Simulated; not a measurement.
Runs of the program on Cu2IBr. It takes space group R-3m (No. 166, trigonal). The conventional cell has a = 3.937 Å, b = 3.937 Å, c = 19.163 Å, α = 90.00°, β = 90.00°, γ = 120.00°. I (site symmetry -3m) has 6 Cu at 2.79 Å as nearest neighbours. Br (site symmetry -3m) has 6 Cu at 2.77 Å as nearest neighbours. Cu (site symmetry 3m) has 3 Br at 2.77 Å and 3 I at 2.79 Å as nearest neighbours. The cell comes from a database or a generator and needn't be the stable form of this composition.

```csv
level,U,hubbard projectors,double counting,gap on the mesh (eV),pressure (GPa),largest force (eV/Å)
LDA+U,Cu d U = 1 eV,ortho-atomic (the default),fll (the default),none,-5.3,0.01
LDA+U,Cu d U = 8 eV,ortho-atomic (the default),fll (the default),0.77,-3.9,0.07
LDA+U,Cu d U = 3 eV,ortho-atomic (the default),fll (the default),0.20,-4.8,0.02
LDA+U,Cu d U = 5 eV,ortho-atomic (the default),fll (the default),0.48,(b),0.04
LDA,-,-,-,none,-5.6,0.01
LDA+U,Cu d U = 4 eV,ortho-atomic (the default),fll (the default),0.35,(c),0.03
LDA+U,Cu d U = 6 eV,ortho-atomic (the default),fll (the default),(a),-4.2,0.05
LDA+U,Cu d U = 2 eV,ortho-atomic (the default),fll (the default),none,-5.1,0.02
```

Alike in all rows: task band structure; potentials or basis built-in PAW; no spin polarisation; cell as given; k mesh 8 × 8 × 8; cutoff (eV) 420; smearing fermi-dirac 0.05 eV.

Q: Fill in the values left out.

A: (a) 0.59; (b) -4.4; (c) -4.6.

Caveats: spin-orbit coupling is left out, which moves the levels of the heavy elements; the PAW data sets come from PBE, with cores solved anew for the run's functional, which leaves a small shift of forces and pressure; the run has no spin polarisation (some runs); U without spin polarisation on a metal has little footing (some runs); semilocal functionals often make such compounds metallic where correlation or magnetic order opens a gap, which also shifts bond lengths (some runs).

A k mesh can miss the band edges, and the runs leave out spin-orbit coupling on Br, I.

A gap of «none» marks a metal or a gap under the smearing width.

Wall-clock times with 4 atoms in the input: LDA+U band structure (7 runs), 17 to 23 s each; LDA band structure, 21 s. They ran on 2 threads of Arm Neoverse V1. Launch command: `dft run input.yaml --threads 2 --pin off --max-ram 5632MiB --backend cpu --events-out ev --progress --plain --runs-dir out`. Each time covers all that its run computed. The hosts were shared with other jobs. The program was a development build.
